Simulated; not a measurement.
# C3H4F4O: a spread of methods and bases, part 2 of 2

Gaussian basis; the settings change from run to run. Earlier steps stand in the parts before.

## 7. wB97X-V/cc-pVTZ

Set apart from the defaults: multiplicity 3.

Contents of in.yaml:

```yaml
crystal:
  periodic: [false, false, false]
  atoms:
    - {symbol: O, position_ang: [0.492227, 0.707530, 1.369670]}
    - {symbol: C, position_ang: [-0.238311, 0.143182, 0.368182]}
    - {symbol: F, position_ang: [-1.589684, 0.283112, 0.632209]}
    - {symbol: C, position_ang: [0.047608, 0.767119, -0.987991]}
    - {symbol: F, position_ang: [0.096813, 2.138417, -0.823571]}
    - {symbol: C, position_ang: [0.035012, -1.360228, 0.393538]}
    - {symbol: F, position_ang: [1.338167, -1.596599, 0.137468]}
    - {symbol: F, position_ang: [-0.691456, -1.963349, -0.573178]}
    - {symbol: H, position_ang: [0.542433, 1.657915, 1.208191]}
    - {symbol: H, position_ang: [1.016642, 0.429799, -1.360272]}
    - {symbol: H, position_ang: [-0.744517, 0.524691, -1.695921]}
    - {symbol: H, position_ang: [-0.227835, -1.786791, 1.365575]}
basis:
  gaussian: {orbitals: cc-pVTZ}
magnetization: {spin_polarized: true, initial_magnetization: 2}
hamiltonian: {xc: {name: wB97X-V}}
output: {forces: true}
```

Command:

```bash
dft run in.yaml --threads 4 --pin off --events-out ev --progress --plain --max-ram 11315MiB
```

What it wrote, shortened:

```text
Functional definition: wB97X-V
  name "wB97X-V"
  cite "Mardirossian & Head-Gordon, Phys. Chem. Chem. Phys. 16, 9904 (2014) doi:10.1039/C3CP54374A"
  cite "Becke, J. Chem. Phys. 107, 8554 (1997) doi:10.1063/1.475007"
  cite "Vydrov & Van Voorhis, J. Chem. Phys. 133, 244103 (2010) doi:10.1063/1.3521275"
[...]
      + integral(e_c_pw_opposite_spin*poly(b97_u_opposite, cos0, cos1)) + vv10(b, c)
1483 factors; their error is unknown
336 factors; integrals over basis functions are off by at most 5.3e-6 eV
[...]
mean field -16082.63143846 eV, -591.0258041642 hartree, gradient 2.1e-5 eV, S^2 2.005590; 2 other end points of the search recorded, 0 dependent functions left out
[...]
reference -16082.63143836 eV, -591.0258041607 hartree; 34, 32 occupied and 262, 264 virtual orbitals, 1483 factors
Total energy: -16082.63143836 eV, -591.0258041607 hartree
[...]
Atom 2 at    -1.589684     0.283112     0.632209 Å, force     0.390549     0.353587     0.215530 eV/Å
Atom 3 at     0.047608     0.767119    -0.987991 Å, force     1.040244     0.472795    -0.188606 eV/Å
Atom 4 at     0.096813     2.138417    -0.823571 Å, force    -0.231366     0.597204    -0.784676 eV/Å
Atom 5 at     0.035012    -1.360228     0.393538 Å, force    -0.134402    -0.005064     0.314790 eV/Å
Atom 6 at     1.338167    -1.596599     0.137468 Å, force     0.255157     0.128192     0.001599 eV/Å
Atom 7 at    -0.691456    -1.963349    -0.573178 Å, force    -0.230780    -0.161278    -0.247317 eV/Å
Atom 8 at     0.542433     1.657915     1.208191 Å, force     0.494298     7.216044     0.108329 eV/Å
Atom 9 at     1.016642     0.429799    -1.360272 Å, force     0.030025    -0.084604     0.084947 eV/Å
Atom 10 at    -0.744517     0.524691    -1.695921 Å, force    -0.336729    -0.193865     0.273249 eV/Å
Atom 11 at    -0.227835    -1.786791     1.365575 Å, force    -0.054521    -0.134509    -0.032175 eV/Å
Dipole moment:    -0.132651    -0.680611    -0.140485 e Å
```

It took 45 s on 4 threads of Intel Xeon 6975P-C, shared host; peak memory 1.9 GiB.

Largest force 7.234 eV/Å, dipole 3.40 D, ⟨S²⟩ 2.006.

## 8. wPBEh/def2-TZVP

Edit in.yaml of step 7 so:

```diff
@@ -16,5 +16,4 @@
 basis:
-  gaussian: {orbitals: cc-pVTZ}
-magnetization: {spin_polarized: true, initial_magnetization: 2}
-hamiltonian: {xc: {name: wB97X-V}}
+  gaussian: {orbitals: def2-TZVP}
+hamiltonian: {xc: {name: wPBEh}}
 output: {forces: true}
```

Launched as before.

What it wrote, shortened:

```text
Functional definition: wPBEh
  name "wPBEh"
  cite "Heyd, Scuseria & Ernzerhof, J. Chem. Phys. 118, 8207 (2003) doi:10.1063/1.1564060"
  cite "Krukau, Vydrov, Izmaylov & Scuseria, J. Chem. Phys. 125, 224106 (2006) doi:10.1063/1.2404663"
  cite "Heyd & Scuseria, J. Chem. Phys. 120, 7274 (2004) doi:10.1063/1.1668634"
  cite "Ernzerhof & Perdew, J. Chem. Phys. 109, 3313 (1998) doi:10.1063/1.476928"
  cite "Perdew, Burke & Ernzerhof, Phys. Rev. Lett. 77, 3865 (1996) doi:10.1103/PhysRevLett.77.3865"
  parent pbe
[...]
1491 factors; their error is unknown
106 factors; integrals over basis functions are off by at most 2.1e-7 eV
[...]
mean field -16082.91522476 eV, -591.0362331184 hartree, gradient 1.6e-5 eV, S^2 0.000000; 0 other end points of the search recorded, 0 dependent functions left out
[...]
Atom 2 at    -1.589684     0.283112     0.632209 Å, force    -0.060168     0.007565     0.014962 eV/Å
Atom 3 at     0.047608     0.767119    -0.987991 Å, force    -0.000383    -0.059060    -0.018446 eV/Å
Atom 4 at     0.096813     2.138417    -0.823571 Å, force     0.002858     0.057469     0.005168 eV/Å
Atom 5 at     0.035012    -1.360228     0.393538 Å, force    -0.025411     0.027722     0.054155 eV/Å
Atom 6 at     1.338167    -1.596599     0.137468 Å, force     0.051446    -0.016231    -0.007970 eV/Å
Atom 7 at    -0.691456    -1.963349    -0.573178 Å, force    -0.027822    -0.030498    -0.036851 eV/Å
Atom 8 at     0.542433     1.657915     1.208191 Å, force     0.005460     0.007975     0.008442 eV/Å
Atom 9 at     1.016642     0.429799    -1.360272 Å, force    -0.007919     0.006242    -0.000706 eV/Å
Atom 10 at    -0.744517     0.524691    -1.695921 Å, force     0.007701     0.005401     0.004503 eV/Å
Atom 11 at    -0.227835    -1.786791     1.365575 Å, force     0.003003     0.002955    -0.009859 eV/Å
Dipole moment:     0.114355     0.071023    -0.068105 e Å
```

It took 3.5 s on 4 threads of Intel Xeon 6975P-C, shared host; peak memory 0.93 GiB.

Largest force 0.066 eV/Å, dipole 0.72 D.

## 9. PBE0/6-31G*

Set apart from the defaults: D3(BJ) with three-body dispersion.

Edit in.yaml of step 8 so:

```diff
@@ -16,4 +16,4 @@
 basis:
-  gaussian: {orbitals: def2-TZVP}
-hamiltonian: {xc: {name: wPBEh}}
+  gaussian: {orbitals: "6-31G*"}
+hamiltonian: {xc: {name: PBE0}, dispersion: d3bjatm}
 output: {forces: true}
```

Same command.

What it wrote, shortened:

```text
Functional definition: PBE0
  name "PBE0"
  cite "Adamo & Barone, J. Chem. Phys. 110, 6158 (1999) doi:10.1063/1.478522"
  cite "Perdew, Burke & Ernzerhof, Phys. Rev. Lett. 77, 3865 (1996) doi:10.1103/PhysRevLett.77.3865"
  parent pbe
[...]
1194 factors; integrals over basis functions are off by at most 1.2e-3 eV
[...]
mean field -16074.03817022 eV, -590.7100073813 hartree, gradient 2.3e-5 eV, S^2 0.000000; 0 other end points of the search recorded, 0 dependent functions left out
[...]
reference -16074.03818320 eV, -590.7100078584 hartree; 33, 33 occupied and 95, 95 virtual orbitals, 1194 factors
Total energy: -16074.22943231 eV, -590.7170361333 hartree
Atom 0 at     0.492227     0.707530     1.369670 Å, force     0.195841    -0.203998     0.146533 eV/Å
Atom 1 at    -0.238311     0.143182     0.368182 Å, force    -0.083249    -0.116841    -0.034923 eV/Å
Atom 2 at    -1.589684     0.283112     0.632209 Å, force    -0.079337    -0.022144    -0.047366 eV/Å
Atom 3 at     0.047608     0.767119    -0.987991 Å, force     0.008227     0.022356     0.007979 eV/Å
Atom 4 at     0.096813     2.138417    -0.823571 Å, force     0.012707     0.095158     0.120175 eV/Å
Atom 5 at     0.035012    -1.360228     0.393538 Å, force    -0.058242     0.043660     0.125553 eV/Å
Atom 6 at     1.338167    -1.596599     0.137468 Å, force     0.180975     0.053763    -0.014301 eV/Å
Atom 7 at    -0.691456    -1.963349    -0.573178 Å, force    -0.134841     0.020268    -0.122441 eV/Å
Atom 8 at     0.542433     1.657915     1.208191 Å, force    -0.044932     0.237056    -0.151459 eV/Å
Atom 9 at     1.016642     0.429799    -1.360272 Å, force     0.048162    -0.064341    -0.020768 eV/Å
Atom 10 at    -0.744517     0.524691    -1.695921 Å, force    -0.030697    -0.074627    -0.046307 eV/Å
Atom 11 at    -0.227835    -1.786791     1.365575 Å, force    -0.014615     0.009690     0.037326 eV/Å
Dipole moment:     0.097017     0.087160    -0.081756 e Å
```

Wall time 1.3 s (4 threads of Intel Xeon 6975P-C, shared host); peak memory 0.31 GiB.

Largest force 0.318 eV/Å, dipole 0.74 D.

## 10. B2PLYP/x2c-TZVPPall

This run has density fitting with cc-pVTZ-jkfit, a point charge of -1.00 e beside it.

Edit in.yaml of step 9 so:

```diff
@@ -16,4 +16,4 @@
 basis:
-  gaussian: {orbitals: "6-31G*"}
-hamiltonian: {xc: {name: PBE0}, dispersion: d3bjatm}
+  gaussian: {orbitals: x2c-TZVPPall, fitting: {mean_field: cc-pVTZ-jkfit}, point_charges: [{charge: -1.00, position_ang: [5.051, -0.780, -0.777]}]}
+hamiltonian: {xc: {name: B2PLYP}}
 output: {forces: true}
```

Same command.

What it wrote, shortened:

```text
Functional definition: B2PLYP
  name "B2PLYP"
  cite "Grimme, J. Chem. Phys. 124, 034108 (2006) doi:10.1063/1.2148954"
  cite "Becke, Phys. Rev. A 38, 3098 (1988) doi:10.1103/PhysRevA.38.3098"
  cite "Lee, Yang & Parr, Phys. Rev. B 37, 785 (1988) doi:10.1103/PhysRevB.37.785"
[...]
752 factors; integrals over basis functions are off by at most 8.3e-1 eV
[...]
mean field -16085.07151479 eV, -591.1154753154 hartree, gradient 8.3e-6 eV, S^2 0.000000; 0 other end points of the search recorded, 0 dependent functions left out
8 core orbitals not correlated: weight in the atoms' cores, before any rotation towards them, 1.000 or more for the frozen orbitals, at most 0.000 for the correlated occupied ones
reference -16085.07165749 eV, -591.1154805594 hartree; 25, 25 occupied and 271, 271 virtual orbitals, 752 factors
second order -55.77587563 eV of doubles, -0.00000000 eV of singles
[...]
Atom 2 at    -1.589684     0.283112     0.632209 Å, force    -0.641900     0.090679     0.142247 eV/Å
Atom 3 at     0.047608     0.767119    -0.987991 Å, force     0.202349    -0.553608    -0.291134 eV/Å
Atom 4 at     0.096813     2.138417    -0.823571 Å, force    -0.079698     0.478795     0.041691 eV/Å
Atom 5 at     0.035012    -1.360228     0.393538 Å, force     0.635825     0.085703     0.427726 eV/Å
Atom 6 at     1.338167    -1.596599     0.137468 Å, force    -0.211104     0.017318     0.065067 eV/Å
Atom 7 at    -0.691456    -1.963349    -0.573178 Å, force    -0.408759    -0.241364    -0.354894 eV/Å
Atom 8 at     0.542433     1.657915     1.208191 Å, force     0.113999    -0.094763    -0.032576 eV/Å
Atom 9 at     1.016642     0.429799    -1.360272 Å, force    -0.083890     0.043309     0.089537 eV/Å
Atom 10 at    -0.744517     0.524691    -1.695921 Å, force     0.075752     0.055962     0.100980 eV/Å
Atom 11 at    -0.227835    -1.786791     1.365575 Å, force    -0.000252     0.059967    -0.135469 eV/Å
Dipole moment:     0.319120     0.032339    -0.100407 e Å
```

Run time: 8.5 s. Hardware: 4 threads of Intel Xeon 6975P-C, shared host; peak memory 0.84 GiB.

Largest force 0.771 eV/Å, dipole 1.61 D.

## 11. All runs side by side

| level | charge | multiplicity | geometry | functions | energy (eV) | time |
| --- | --- | --- | --- | --- | --- | --- |
| LC-wPBE/def2-SVP | 0 | 3 | shaken | 132 | -16058.859 | 5.5 s |
| CAM-B3LYP/cc-pVDZ | -1 | 2 | shaken | 132 | -16082.775 | 11 s |
| B2GP-PLYP/x2c-TZVPPall | 0 | 1 | relaxed | 304 | -16097.396 | 5.5 s |
| r2SCAN50/ANO-RCC-VTZP | 0 | 1 | relaxed | 296 | -16099.170 | 12 s |
| PBE0/aug-pcseg-2 | 0 | 1 | relaxed | 460 | -16081.307 | 5.5 s |
| wB97X-V/cc-pVTZ | 0 | 3 | relaxed | 296 | -16082.631 | 45 s |
| wPBEh/def2-TZVP | 0 | 1 | relaxed | 272 | -16082.915 | 3.5 s |
| PBE0/6-31G* | 0 | 1 | relaxed | 128 | -16074.229 | 1.3 s |
| B2PLYP/x2c-TZVPPall | 0 | 1 | relaxed, point charge | 304 | -16100.131 | 8.5 s |

## 12. Outcome

The summary covers parts 1 to 2.

| quantity | value |
| --- | --- |
| runs | 9 |
| quickest | PBE0/6-31G*, 1.3 s |
| slowest | wB97X-V/cc-pVTZ, 45 s |
| spread of total energies, same state and geometry | 24.9 eV |
| dipole, same state and geometry | 0.72 to 0.74 D |

**Reading.** wB97X-V/cc-pVTZ took 34 times as long as PBE0/6-31G*. The jobs differ in tasks and options as well as level. Total energies at one charge and spin differ by 25 eV between levels, so only differences within one level mean anything. At the PBE0-D4/def2-TZVP geometry and in the same state, the sound runs without point charges leave forces up to 0.91 eV/Å (r2SCAN50/ANO-RCC-VTZP). At that geometry and state the dipole changes by 3 % between the lowest and highest value.
